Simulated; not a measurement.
# SrNbO3 (100): surface energy and levels, part 3 of 3

The task, for SrNbO3: cut the (100) surface, relax it and get its surface energy and levels.

DFT PBE, scalar-relativistic, plane waves, PAW. Earlier steps stand in the parts before.

## (5) Relaxing the (100) slab

input.yaml

```yaml
crystal:
  lattice:
    - [4.0620493126, 0.0, 0.0]
    - [0.0, 4.0620493126, 0.0]
    - [0.0, 0.0, 29.2171725941]
  atoms:
    - { symbol: Sr, position: [0.5, 0.5, 0.2566983501] }
    - { symbol: O, position: [0.0, 0.0, 0.2566983501] }
    - { symbol: Nb, position: [0.0, 0.0, 0.3262131072] }
    - { symbol: O, position: [0.5, 0.0, 0.3262131072] }
    - { symbol: O, position: [0.0, 0.5, 0.3262131072] }
    - { symbol: Sr, position: [0.5, 0.5, 0.3957278643] }
    - { symbol: O, position: [0.0, 0.0, 0.3957278643] }
    - { symbol: Nb, position: [0.0, 0.0, 0.4652426214] }
    - { symbol: O, position: [0.5, 0.0, 0.4652426214] }
    - { symbol: O, position: [0.0, 0.5, 0.4652426214] }
    - { symbol: Sr, position: [0.5, 0.5, 0.5347573786] }
    - { symbol: O, position: [0.0, 0.0, 0.5347573786] }
    - { symbol: Nb, position: [0.0, 0.0, 0.6042721357] }
    - { symbol: O, position: [0.5, 0.0, 0.6042721357] }
    - { symbol: O, position: [0.0, 0.5, 0.6042721357] }
    - { symbol: Sr, position: [0.5, 0.5, 0.6737868928] }
    - { symbol: O, position: [0.0, 0.0, 0.6737868928] }
    - { symbol: Nb, position: [0.0, 0.0, 0.7433016499] }
    - { symbol: O, position: [0.5, 0.0, 0.7433016499] }
    - { symbol: O, position: [0.0, 0.5, 0.7433016499] }
basis:
  ecutwfc: 420
kpoints:
  mp_grid: { grid: [9, 9, 1] }
hamiltonian:
  xc: pbe
scf:
  occupations: { method: gaussian, width: 0.1 }
output:
  forces: true
  eigenvalues: true
  write_density: true
  write_potential: true
  elf: true
  volumetric_format: npy
relax:
  adjacent_minimum: "off"
  f_tol: 0.02
  max_steps: 60
efield:
  axis: 3
  dipole_correction: true
```

Launch:

```sh
$ dft run input.yaml --threads 2 --pin off --max-ram 5120MiB --backend cpu --events-out ev --progress --plain --runs-dir out
```

What it wrote:

```text
Warning: RAYON_NUM_THREADS=2 ignored (pool sized by the plan → 2); use --threads N
Engine: dft, x86_64-unknown-linux-gnu
Pseudopotentials: kind: paw
Pseudopotential: Sr, paw, valence charge 10, recommended cutoff 420 eV (normal), Sr.paw
Pseudopotential: O, paw, valence charge 6, recommended cutoff 420 eV (normal), O.paw
Pseudopotential: Nb, paw, valence charge 13, recommended cutoff 420 eV (normal), Nb.paw
Functional definition: PBE
  parameter kappa = 0.804
  parameter beta = 0.06672455060314922
  exchange = pbe_x(kappa = kappa, mu = beta*pi^2/3)
  correlation = pbe_c(beta = beta)
Crystal: 20 atoms, lattice volume = 482.090 Å³
Basis set: ecut = 420 eV, 9457 PW (Γ), exchange–correlation on 60×60×400 points (8 copies of the dense FFT grid, shifted against one another)
Bands: 102, of which v1, the nominal top of the filled ones, is band 82 counted from 1 (81 counted from 0)
Symmetry: 8 space group operations
Space group: P4mm (ITA 99), of the structure as read, at distance tolerance 7.8e-5 Å
k-points: 15 of 81
Non-local potential: Sr, projectors of the file, l = 0: 3, l = 1: 2, l = 2: 2
Non-local potential: O, projectors of the file, l = 0: 2, l = 1: 2, l = 2: 1
Non-local potential: Nb, projectors of the file, l = 0: 3, l = 1: 2, l = 2: 2, l = 3: 1
PAW form: soft (Blöchl's): semilocal exchange-correlation on the pseudo side does not see the compensation charge
PAW one-centre angular grid: Sr, 110 points (default); XC on 64 Gauss nodes
PAW one-centre angular grid: O, 110 points (default); XC on 64 Gauss nodes
PAW one-centre angular grid: Nb, 590 points (default); XC on 64 Gauss nodes
Initial density: superposition of atomic densities (neutral atoms: chi_scale 0, normalization atom), corrected by the library's trained network
Initial wavefunctions: pseudopotential atomic-orbital guess
Functional: x = pbe(κ = 0.804, μ = 0.2195149727645171), c = pbe(β = 0.06672455060314922)
SCF iter   1: F=—  HF=-39219.662359 eV  |F-HF|=—  |Δ(HF+E_count)|=         —  Δρ=5.23e-3  dr2=2.65e0  ethr=1.77e-3  p=-0.105 e·Å  D=-3.96e-2 V/Å  ΔV_dip=1.16 eV  dr2_dipole=1.68e0  V_vac-E_F(+/−)=3.26/2.10 eV  ⟨swp⟩=13.1  Hψ=9212  notcnv=0
efield: sawtooth ramp at fractional position 0.9500 (placed from the atoms, in the widest stretch of the axis that holds none; the zero of the levels goes with the place), width 0.1000; the density the first Hamiltonian is built on has a dipole p = -0.105 e·Å; the dipole correction subtracts the counter field D = -3.96e-2 V/Å, which shifts the + side's vacuum level by +1.16 eV against the − side's; the planar-averaged density in the ramp window peaks in size at 7.9e-5 e/Å³
preconditioner: auto → LDOS  [metal: Δε(μ)=0.014 eV  Ē_g=12.587 eV  σ=0.100 eV  W_gap=0.08  n_scr=100 (ndim 8)  ℏωp=18.8 eV  f_vac=0.414  D(μ)=9.65/eV (n_scr^D=60)  β→1.0]
SCF iter   2: F=—  HF=-39219.606130 eV  |F-HF|=—  |Δ(HF+E_count)|=   5.62e-2  Δρ=2.23e-3  dr2=1.63e-1  ethr=1.61e-3  p=-0.013 e·Å  D=-4.75e-3 V/Å  ΔV_dip=0.14 eV  dr2_dipole=8.18e-2  V_vac-E_F(+/−)=2.32/2.18 eV  ⟨swp⟩=2.1  Hψ=1873  notcnv=0  defer=79
SCF iter   3: F=—  HF=-39219.607520 eV  |F-HF|=—  |Δ(HF+E_count)|=   1.39e-3  Δρ=2.00e-3  dr2=2.39e-2  ethr=9.93e-5  p=-0.006 e·Å  D=-2.10e-3 V/Å  ΔV_dip=0.06 eV  dr2_dipole=1.99e-4  V_vac-E_F(+/−)=2.28/2.21 eV  ⟨swp⟩=2.0  Hψ=2504  notcnv=0  defer=112
SCF iter   4: F=—  HF=-39219.603411 eV  |F-HF|=—  |Δ(HF+E_count)|=   4.11e-3  Δρ=5.10e-4  dr2=2.90e-3  ethr=1.46e-5  p=-0.002 e·Å  D=-6.41e-4 V/Å  ΔV_dip=0.02 eV  dr2_dipole=2.64e-5  V_vac-E_F(+/−)=2.24/2.21 eV  ⟨swp⟩=2.0  Hψ=2406  notcnv=0  defer=112
SCF iter   5: F=—  HF=-39219.603519 eV  |F-HF|=—  |Δ(HF+E_count)|=   1.08e-4  Δρ=2.46e-4  dr2=5.02e-4  ethr=1.77e-6  p=-0.001 e·Å  D=-4.63e-4 V/Å  ΔV_dip=0.01 eV  dr2_dipole=2.51e-6  V_vac-E_F(+/−)=2.24/2.22 eV  ⟨swp⟩=2.0  Hψ=2304  notcnv=0  defer=75
SCF iter   6: F=—  HF=-39219.603503 eV  |F-HF|=—  |Δ(HF+E_count)|=   1.69e-5  Δρ=1.18e-4  dr2=1.15e-4  ethr=3.06e-7  p=-0.001 e·Å  D=-3.99e-4 V/Å  ΔV_dip=0.01 eV  dr2_dipole=9.02e-7  V_vac-E_F(+/−)=2.24/2.23 eV  ⟨swp⟩=2.0  Hψ=2253  notcnv=0  defer=75
SCF iter   7: F=—  HF=-39219.603502 eV  |F-HF|=—  |Δ(HF+E_count)|=   8.98e-7  Δρ=3.29e-5  dr2=1.53e-5  ethr=7.02e-8  p=-0.001 e·Å  D=-2.51e-4 V/Å  ΔV_dip=0.01 eV  dr2_dipole=3.03e-8  V_vac-E_F(+/−)=2.24/2.23 eV  ⟨swp⟩=2.0  Hψ=2249  notcnv=0  defer=75
SCF iter   8: F=-39219.603510 eV  HF=-39219.603510 eV  |F-HF|=3.09e-7  |Δ(HF+E_count)|=   8.25e-6  Δρ=1.42e-5  dr2=4.94e-6  ethr=6.10e-9  p=-0.000 e·Å  D=-2.35e-5 V/Å  ΔV_dip=0.00 eV  dr2_dipole=7.49e-8  V_vac-E_F(+/−)=2.24/2.24 eV  ⟨swp⟩=25.7  Hψ=17923  notcnv=0
WARN: efield: at this solve's end the planar-averaged density reaches 1.89e-4 e/Å³ inside the ramp window [0.9158, 0.0842] (bound 1e-5 e/Å³); the window's nearer edge stands 5.04 Å from this solve's nearest atom along the axis. Its work functions, free energy, forces, stress, dipole, levels and responses can be off, and this figure does not tell by how much. The cell may have no vacuum along `efield.axis`. A short vacuum, a low `basis.ecutwfc` or `basis.ecutrho_ratio` and negative occupations (`scf.occupations.method`) can put density there. See the manual's quickstart, § The vacuum guard
SCF 1 converged in 8 iterations: F = -39219.603510 eV  dr2 = 4.94e-6
relax step   1: F+E_penalty+E_count = -39219.60350961 eV  Δ(F+E_penalty+E_count) = +0.000e0 eV  max|allowed force component| = 1.868e0 eV/Å  Δτ_max = 0.0000 Å  (8 SCF iters, dr2 threshold 1.00e-5 eV, accepted)
[... 15 lines left out ...]
relax step   2: F+E_penalty+E_count = -39219.82459013 eV  Δ(F+E_penalty+E_count) = -2.211e-1 eV  max|allowed force component| = 5.696e-1 eV/Å  Δτ_max = 0.1979 Å  (7 SCF iters, dr2 threshold 1.00e-4 eV, accepted)
[... 10 lines left out ...]
relax step   3: F+E_penalty+E_count = -39219.85782400 eV  Δ(F+E_penalty+E_count) = -3.323e-2 eV  max|allowed force component| = 1.839e-1 eV/Å  Δτ_max = 0.0502 Å  (6 SCF iters, dr2 threshold 2.03e-5 eV, accepted)
[... 11 lines left out ...]
relax step   4: F+E_penalty+E_count = -39219.86345661 eV  Δ(F+E_penalty+E_count) = -5.633e-3 eV  max|allowed force component| = 4.120e-2 eV/Å  Δτ_max = 0.0329 Å  (7 SCF iters, dr2 threshold 3.15e-6 eV, accepted)
[... 12 lines left out ...]
relax step   5: F+E_penalty+E_count = -39219.86393640 eV  Δ(F+E_penalty+E_count) = -4.798e-4 eV  max|allowed force component| = 1.644e-2 eV/Å  Δτ_max = 0.0133 Å  (8 SCF iters, accepted)
WARN: The output density's exchange-correlation potential varies sharply where the density is thin. Do not read a vacuum level from v_tot or v_xc, or from such a field of the output density. On a cell that repeats whose density bears no net charge and no dipole along the vacuum's axis use v_es (v_loc + v_h of the components); under efield.dipole_correction with no amplitude use v_es + v_field, which holds any external_charges[].barrier, or the levels of the report's work_function block, which leave it out; under a non-zero efield.amplitude the vacuum is tilted and has no level; on a cell that repeats and bears such a dipole with no correction it is tilted too, and efield.dipole_correction with no amplitude gives each side of its ramp a level where efield: is served; in a cell that repeats whose density bears a net charge (total_charge, or a fill off its count) it is curved and has none; of a slab under crystal.periodic whose density bears no net charge use v_es, which has a level on each side, short of where the two are joined; of another it falls or rises all the way out and has none; of a slab beside external_charges read slab_vacuum_level instead, which it has where they leave it neutral. The grid or the basis barely resolves most such structure, and the values can differ between equally converged runs; as a rule a tighter scf.convergence.dr2_threshold does not remove it. Where the density itself ripples (under the LDA too) a higher basis.ecutwfc lessens it. The files hold the spikes' plane waves up to the density's cutoff. Files: v_tot_of_output_density and the like, and their columns of v_z.tsv (output.write_potential); v_xc_of_output_density and the like, and their columns of v_comp_z.tsv (output.write_potential_components). Measured: with its Gaussian average of σ = 0.25 Å subtracted twice, the exchange-correlation potential is over 0.1 eV at 3652 of the grid points where the equally averaged density (valence and model cores) is under 1e-3 e/Å³, and 1.25 eV at the most among them, at an averaged density of 8.1e-7 e/Å³. The input density's (outcome.potential() and, of a run that writes arrays, v_tot and v_xc) is over 0.1 eV, so measured, at 3226 points of its own thin density, 0.645 eV at the most. See output.write_potential in the manual, Limitations
SCF converged after 8 iterations
Free energy (F): -39219.863936 eV
Harris-Foulkes:  -39219.863936 eV  (|F-HF|=1.54e-8)
Internal energy: -39219.823515 eV  (E = F + TS)
E sigma→0 (E₀):  -39219.843726 eV
Entropy (-TS):   -0.040421 eV (-2.021 meV/atom)
Fermi energy:    6.547420 eV
Dipole field:    D = -0.027476 V/Å  (p = -0.073203 e·Å, saw-weighted, corrected)
Work function:   Φ+ = 2.1920 eV   Φ− = 1.3877 eV
Levels:          The Fermi level and band energies are counted from a zero that moves with the ramp; work functions are not
Vacuum region:   at the solve's end the planar-averaged density reaches 4.21e-5 e/Å³ inside the ramp window [0.9158, 0.0842] (bound 1e-5 e/Å³)
--- Per-component energies (eV) ---
  E_band       = -1787.480221
  E_kinetic    = 4663.130602
  E_local      = -155538.882678  (includes V_loc(G=0)·N_el)
  E_nonlocal   = 1848.843813
  E_hartree    = 75445.211649
  E_xc         = -2287.095800
  E_vxc        = -2637.852412  (∫ρ·V_xc dr)
  E_paw        = -24963.544002  (= ΣΔE_a)
  E_vpaw       = -1014.163859  (= ΣTr[D̂ρ^β])
  E_aug_tail   = 0.029320  (compensation charges beyond the density's cutoff)
  E_efield     = 0.001006  (sawtooth field / dipole correction)
  E_vefield    = 1.029817  (∫n·V_field dr)
  E_ewald      = 61612.482574
  E_smearing   = -0.040421  (= −TS)
  E_closure    = -0.000000  (closes the sum)
  Σ components = -39219.863936   (vs F -39219.863936, Δ=0.00e0)
--- Forces (eV/Å), atoms counted from 1 ---
  atom   1  Sr    -0.00000000     0.00000000    -0.00417304
  atom   2  O      0.00000000    -0.00000000     0.01287863
  atom   3  Nb    -0.00000000     0.00000000    -0.00183527
  atom   4  O      0.00000000    -0.00000000    -0.00117288
  atom   5  O     -0.00000000     0.00000000    -0.00117288
  atom   6  Sr    -0.00000000     0.00000000    -0.00172665
  atom   7  O      0.00000000     0.00000000     0.00586069
  atom   8  Nb     0.00000000     0.00000000     0.00028668
  atom   9  O     -0.00000000    -0.00000000    -0.00402619
  atom  10  O      0.00000000    -0.00000000    -0.00402619
  atom  11  Sr     0.00000000    -0.00000000     0.00214293
  atom  12  O     -0.00000000    -0.00000000    -0.00455736
  atom  13  Nb     0.00000000     0.00000000     0.01246330
  atom  14  O      0.00000000    -0.00000000     0.00447168
  atom  15  O      0.00000000     0.00000000     0.00447168
  atom  16  Sr    -0.00000000     0.00000000    -0.00811384
  atom  17  O     -0.00000000    -0.00000000    -0.01643663
  atom  18  Nb     0.00000000    -0.00000000     0.00875674
  atom  19  O      0.00000000    -0.00000000    -0.00205775
  atom  20  O     -0.00000000    -0.00000000    -0.00205775
  max |Σ_I F_I| component: 2.41e-5 eV/Å
--- Band table (eV; the first three rows and the last of 15) ---
  k-point 0: bands = ["-50.2534", "-50.2170", "-50.1747", "-50.1535", "-30.2385", "-30.0055", "-29.9382", "-29.7328", "-26.5594", "-26.4790", "-26.4626", "-26.4181", "-26.4181", "-26.3984", "-26.3984", "-26.3484", "-26.3459", "-26.3459", "-26.2859", "-26.2859", "-14.3259", "-14.0873", "-13.9577", "-13.6645", "-13.5979", "-13.4462", "-13.4228", "-13.3345", "-13.2116", "-13.0029", "-12.7952", "-12.1424", "-12.1424", "-12.1309", "-11.9607", "-11.9607", "-11.8971", "-11.8971", "-11.8531", "-11.7534", "-11.7344", "-11.7344", "-11.6070", "-11.3353", "-1.1614", "-0.4051", "0.4993", "0.5135", "0.5135", "0.6332", "0.6332", "0.7461", "0.8064", "0.8064", "0.8578", "0.8578", "1.0402", "1.1686", "1.1686", "1.2331", "1.4149", "1.4890", "1.5164", "1.5164", "1.7344", "1.7344", "1.7469", "1.7890", "2.0382", "2.0382", "2.1651", "2.3355", "2.3355", "2.4729", "2.4729", "2.6027", "2.6207", "2.6207", "2.7796", "2.7796", "5.2894", "5.4525", "5.5679", "5.5679", "5.5704", "5.7692", "6.2246", "6.2246", "6.5495", "7.0187", "7.0187", "7.1448", "7.6327", "7.6327", "8.0405", "8.4113", "8.4288", "8.5833", "8.8571", "8.8757", "9.0492", "9.2366"]
[... 3 lines left out ...]
--- Relaxed structure (5 steps of the walk, 5 accepted, 0 SCFs on fresh bases) ---
  F+E_penalty+E_count = -39219.86393640 eV   max|allowed force component| = 1.644e-2 eV/Å
  atoms:
    - { symbol: Sr, position: [0.5, 0.5, 0.2652198946992677] }
    - { symbol: O, position: [-7.833967550813857e-19, -2.3150764756617643e-37, 0.25613776636201663] }
    - { symbol: Nb, position: [-2.1547344666363112e-18, -2.3150764756617643e-37, 0.3246712204180678] }
    - { symbol: O, position: [0.5, -2.3150764756617643e-37, 0.32537965597717994] }
    - { symbol: O, position: [-1.1647198076503076e-18, 0.5, 0.32537965597717994] }
    - { symbol: Sr, position: [0.5, 0.5, 0.39779725503532953] }
    - { symbol: O, position: [-1.4996416587486777e-18, -2.3150764756617643e-37, 0.3946547494048412] }
    - { symbol: Nb, position: [-1.0201800329386983e-18, -2.3150764756617643e-37, 0.4645126000761035] }
    - { symbol: O, position: [0.5, -2.3150764756617643e-37, 0.46435765418260067] }
    - { symbol: O, position: [-1.2367116623076373e-18, 0.5, 0.46435765418260067] }
    - { symbol: Sr, position: [0.5, 0.5, 0.5364089308154035] }
    - { symbol: O, position: [-3.263011811621477e-19, -2.3150764756617643e-37, 0.5345238837142251] }
    - { symbol: Nb, position: [-4.734017123004453e-19, -2.3150764756617643e-37, 0.6039333784869688] }
    - { symbol: O, position: [0.5, -2.3150764756617643e-37, 0.6034771989390408] }
    - { symbol: O, position: [-1.1108971538680188e-18, 0.5, 0.6034771989390408] }
    - { symbol: Sr, position: [0.5, 0.5, 0.679686718963231] }
    - { symbol: O, position: [-9.05965580786813e-19, -2.3150764756617643e-37, 0.673138601154078] }
    - { symbol: Nb, position: [-5.0420749055609784e-18, -2.3150764756617643e-37, 0.739693637511108] }
    - { symbol: O, position: [0.5, -2.3150764756617643e-37, 0.7411109296808589] }
    - { symbol: O, position: [-3.0614571823653913e-18, 0.5, 0.7411109296808589] }
```

It took 76 s on 2 threads of AMD EPYC 9R45 (Zen 5), shared host; peak memory 1.3 GiB.

Relaxation path:

```
step  E - E(step 1) (eV/cell)  largest force component (eV/Å)
   1                   0.0000                          1.8681
   2                  -0.2211                          0.5696
   3                  -0.2543                          0.1839
   4                  -0.2599                          0.0412
   5                  -0.2604                          0.0164
```

Step 1 is the start.

Read from this run: work function 2.19 eV (top face), 1.39 eV (bottom face); dipole along +c -0.073 e·Å per cell.

Plane-averaged electrostatic potential energy of an electron across the slab, counted from the Fermi level:

z (Å), V (eV) and a bar:
```
     1.75       1.39 #############################
     2.34       1.39 #############################
     2.92       1.38 #############################
     3.21       1.38 #############################
     3.80       1.36 #############################
     4.38       1.34 #############################
     4.97       1.28 #############################
     5.55       1.16 ############################
     5.84       1.03 ############################
     6.43       0.26 ###########################
     7.01      -4.76 ###################
     7.60     -16.61 #
     8.18      -9.41 ############
     8.47      -5.33 ##################
     9.06     -11.96 ########
     9.64     -17.08 
    10.23      -4.47 ####################
    10.81      -3.27 ######################
    11.10      -8.93 #############
    11.69     -17.39 
    12.27      -5.38 ##################
    12.86      -5.18 ###################
    13.44     -17.13 
    13.73     -16.67 #
    14.32      -4.25 ####################
    14.90      -3.66 #####################
    15.49     -16.34 ##
    15.78     -17.07 
    16.36      -4.75 ###################
    16.95      -5.37 ##################
    17.53     -17.21 
    18.11      -9.95 ###########
    18.41      -3.68 #####################
    18.99      -2.85 ######################
    19.58     -15.11 ###
    20.16     -12.95 #######
    20.74      -4.66 ###################
    21.04      -7.76 ###############
    21.62     -17.26 
    22.21      -6.29 #################
    22.79       1.04 ############################
    23.37       1.98 ##############################
    23.67       2.10 ##############################
    24.25       2.17 ##############################
    24.83       2.19 ##############################
    25.42       2.19 ##############################
    26.00       2.19 ##############################
    26.30       2.19 ##############################
    26.88       2.19 ##############################
    27.46       2.19 ##############################
```

Density in a lattice plane of the grid's cell (edges 4.06 and 29.22 Å, at 1.000 of the third edge), which holds O and Nb.

Ten even steps from '0' (0.00 e/Å³) to '9' (7.14 e/Å³):
```
000000
000000
000000
000000
621812
100000
200000
632923
510001
100000
621512
910001
300100
300100
910001
000000
000000
000000
000000
000000
```
Columns run along the first of these edges and rows up along the second, over one cell in 6 and 20 even steps from the bottom left corner. Atoms in the plane (fractional): O at (1.00, 0.26), Nb at (1.00, 0.32), O at (0.50, 0.33), O at (1.00, 0.39), Nb at (1.00, 0.46), O at (0.50, 0.46), O at (1.00, 0.53), Nb at (1.00, 0.60), O at (0.50, 0.60), O at (1.00, 0.67), Nb at (1.00, 0.74), O at (0.50, 0.74).

ELF in the same plane.

Values, 12 rows by 6 columns:
```
0.00 0.00 0.00 0.00 0.00 0.00
0.00 0.00 0.01 0.00 0.01 0.00
0.45 0.61 0.76 0.56 0.76 0.61
0.43 0.80 0.11 0.01 0.11 0.80
0.71 0.40 0.60 0.81 0.60 0.40
0.26 0.16 0.19 0.54 0.19 0.16
0.77 0.56 0.07 0.13 0.07 0.56
0.39 0.61 0.76 0.52 0.76 0.61
0.45 0.81 0.28 0.02 0.28 0.81
0.01 0.01 0.01 0.01 0.01 0.01
0.00 0.00 0.00 0.00 0.00 0.00
0.00 0.00 0.00 0.00 0.00 0.00
```
Columns run along the first of these edges and rows up along the second, over one cell in 6 and 12 even steps from the bottom left corner. Atoms in the plane (fractional): O at (1.00, 0.26), Nb at (1.00, 0.32), O at (0.50, 0.33), O at (1.00, 0.39), Nb at (1.00, 0.46), O at (0.50, 0.46), O at (1.00, 0.53), Nb at (1.00, 0.60), O at (0.50, 0.60), O at (1.00, 0.67), Nb at (1.00, 0.74), O at (0.50, 0.74).

Both are smooth fields of the valence electrons: close to the nuclei they are not physical.

Outside the cores ELF peaks at 0.85 in the shell around O, 0.6 Å from O.

## (6) What the (100) slab gives

The surface energy is (E_slab − N·E_bulk) / 2A, with N = 20 atoms and A = 16.50 Å².

|  | as cut | relaxed |
| --- | --- | --- |
| surface energy, mean of both faces | 1.19 J/m² | 1.06 J/m² |
| work function | 2.24 eV | 2.19 eV (top face), 1.39 eV (bottom face) |
| dipole along +c (e·Å/cell) | 0.001 | -0.073 |

How the layers moved (bottom to top):

```
plane  atoms  spacing to the next, as cut (Å)  relaxed (Å)  change (%)  rumpling (Å)
    1    SrO                            2.031        1.883        -7.3         0.265
    2   NbO2                            2.031        2.077        +2.3         0.021
    3    SrO                            2.031        1.992        -1.9         0.092
    4   NbO2                            2.031        2.076        +2.2         0.005
    5    SrO                            2.031        1.992        -1.9         0.055
    6   NbO2                            2.031        2.127        +4.7         0.013
    7    SrO                            2.031        1.876        -7.6         0.191
    8   NbO2                                                                   0.041
```

## (7) What came out

This closing draws on all 3 parts.

| quantity | value |
| --- | --- |
| surface energy, (100), cut with NbO2 on top | 1.06 J/m² |
| work function, (100), cut with NbO2 on top | 2.19 eV (top face), 1.39 eV (bottom face) |

The outermost spacing of (100) contracts by 7.6 %, and relaxation gains 0.128 J/m² a face. In some runs the vacuum holds more charge than the dipole correction wants, so vacuum levels can be off. Spin polarisation is off in the runs that give these values; a magnetic solution could lie lower.
